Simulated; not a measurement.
# TiO: relaxation and properties

The task, for TiO: find the equilibrium cell and compute bands, density of states and charges.

Program: an electronic-structure code. Level of theory: DFT r2SCAN, scalar-relativistic, plane waves, PAW. These are calculated values, not measurements.

## Step 1: The system as given

Symmetry: C2/m, No. 12, monoclinic system. Conventional cell: a = 9.340 Å, b = 4.142 Å, c = 5.855 Å, α = 90.00°, β = 107.53°, γ = 90.00°. Ti (site symmetry 2/m) has 4 O at 2.03 to 2.23 Å in its first shell of neighbours. Ti (site symmetry m) is surrounded by 5 O at 1.95 to 2.17 Å. Ti (site symmetry m) is surrounded by 5 O at 2.07 to 2.11 Å. Around O (site symmetry m) lie 5 Ti at 1.95 to 2.23 Å. Around O (site symmetry m) lie 5 Ti at 2.03 to 2.17 Å. Around O (site symmetry 2/m) lie 4 Ti at 2.04 to 2.07 Å.

As a file:

```cif
data_structure
_symmetry_space_group_name_H-M 'P 1'
_symmetry_Int_Tables_number 1
_cell_length_a 5.1086
_cell_length_b 5.1086
_cell_length_c 5.8550
_cell_angle_alpha 105.983
_cell_angle_beta 105.983
_cell_angle_gamma 47.832
_cell_volume 107.99
loop_
_atom_site_label
_atom_site_type_symbol
_atom_site_fract_x
_atom_site_fract_y
_atom_site_fract_z
_atom_site_occupancy
Ti1 Ti 0.00000 0.00000 0.50000 1
Ti2 Ti 0.33600 0.33600 0.16400 1
Ti3 Ti 0.66400 0.66400 0.83600 1
Ti4 Ti 0.34000 0.34000 0.66660 1
Ti5 Ti 0.66000 0.66000 0.33340 1
O1 O 0.18100 0.18100 0.32400 1
O2 O 0.81900 0.81900 0.67600 1
O3 O 0.16500 0.16500 0.81900 1
O4 O 0.83500 0.83500 0.18100 1
O5 O 0.50000 0.50000 0.00000 1
```

Source of the structure: the Crystallography Open Database.

## Step 2: Quick check of gap, pressure and forces

input.yaml reads:

```yaml
crystal:
  lattice:
    - [4.67, -2.071, 0.0]
    - [4.67, 2.071, 0.0]
    - [-1.7635559969, 0.0, 5.5830901162]
  atoms:
    - { symbol: Ti, position: [0.0, 0.0, 0.5], spin: 1.0 }
    - { symbol: Ti, position: [0.336, 0.336, 0.164], spin: 1.0 }
    - { symbol: Ti, position: [0.664, 0.664, 0.836], spin: 1.0 }
    - { symbol: Ti, position: [0.34, 0.34, 0.6666], spin: 1.0 }
    - { symbol: Ti, position: [0.66, 0.66, 0.3334], spin: 1.0 }
    - { symbol: O, position: [0.181, 0.181, 0.324] }
    - { symbol: O, position: [0.819, 0.819, 0.676] }
    - { symbol: O, position: [0.165, 0.165, 0.819] }
    - { symbol: O, position: [0.835, 0.835, 0.181] }
    - { symbol: O, position: [0.5, 0.5, 0.0] }
basis:
  ecutwfc: 500
kpoints:
  mp_grid: { grid: [6, 6, 4] }
hamiltonian:
  xc: r2scan
scf:
  occupations: { method: gaussian, width: 0.1 }
  lower_state_search: "off"
output:
  forces: true
  stress: true
  eigenvalues: true
  populations: true
magnetization:
  spin_polarized: true
```

On the command line:

```sh
$ dft run input.yaml --threads 2 --pin off --max-ram 5120MiB --backend cpu --events-out ev --progress --plain --runs-dir out
```

Standard output, cut to the lines that bear on the results:

```text
Warning: RAYON_NUM_THREADS=2 ignored (pool sized by the plan → 2); use --threads N
[...]
Pseudopotentials: kind: paw
Pseudopotential: Ti, paw, valence charge 12, recommended cutoff 500 eV (meta_gga), Ti.paw
Pseudopotential: O, paw, valence charge 6, recommended cutoff 500 eV (meta_gga), O.paw
Functional definition: r2SCAN
[...]
Crystal: 10 atoms, lattice volume = 107.994 Å³
Basis set: ecut = 500 eV, 2729 PW (Γ), exchange–correlation on 160×160×180 points (64 copies of the dense FFT grid, shifted against one another)
Bands: 58, of which v1, the nominal top of the filled ones, is band 45 counted from 1 (44 counted from 0)
Symmetry: 4 space group operations
Space group: C2/m (ITA 12), of the structure as read, at distance tolerance 4.8e-5 Å
Magnetic group: BNS 12.58 (UNI 65), of the structure as read, at distance tolerance 4.8e-5 Å
k-points: 47 of 144
[...]
WARN: the starting moments were not kept: the SCF closed with an absolute magnetisation of 1.6e-4 μB, where they sum to 5 μB in size (5 sites). That is at most 0.1 of that sum. Measured as dr2_m measures the in/out step, that magnetisation stands 4.6e-9 eV from none, at or under the [...]
  atom   5  Ti    -1.16780789    -0.00000000    -0.43017724
  atom   6  O     -1.65530478     0.00000000     1.05550527
  atom   7  O      1.65530478    -0.00000000    -1.05550527
  atom   8  O      0.28834476     0.00000000     0.76920603
[...]
--- Stress (GPa, compression-positive) ---
       -1.758070      -0.000000      -1.411860
       -0.000000       0.986171      -0.000000
       -1.411859      -0.000000      -3.394624
  P = ⅓ Tr σ = -1.3888 GPa (-13.888 kbar)
--- Band table (eV; the first three rows and the last of 94) ---
[...]
--- Löwdin populations: 10 sites ---
  site symbol       q [e]    m [muB]
     0     Ti     11.3483    -0.0000
     1     Ti     11.1237    -0.0000
     2     Ti     11.1237    -0.0000
     3     Ti     11.1723    -0.0001
     4     Ti     11.1723    -0.0001
     5      O      6.7130    -0.0000
     6      O      6.7130    -0.0000
     7      O      6.7209    -0.0000
     8      O      6.7209    -0.0000
     9      O      6.7335    -0.0000
  spilling = 0.005093 (of n_electrons = 90.000000)
```

It took 4.2 min on 2 threads of Intel Xeon at 2.50GHz (Skylake/Cascade Lake), shared host; peak memory 1.1 GiB.

Site by site:

```csv
atom,Löwdin electrons
Ti1,11.35
Ti2,11.12
Ti3,11.12
Ti4,11.17
Ti5,11.17
O6,6.71
O7,6.71
O8,6.72
O9,6.72
O10,6.73
```

The Löwdin counts miss 0.46 of the 90 electrons, which the atomic orbitals do not span, so they are no charges.

From the probe: pressure -1.4 GPa, largest force 1.96 eV/Å, gap on this mesh none (metal). Stress or forces are large, so a loose relaxation on a coarse mesh comes first.

(Continued in part 2 of 4.)
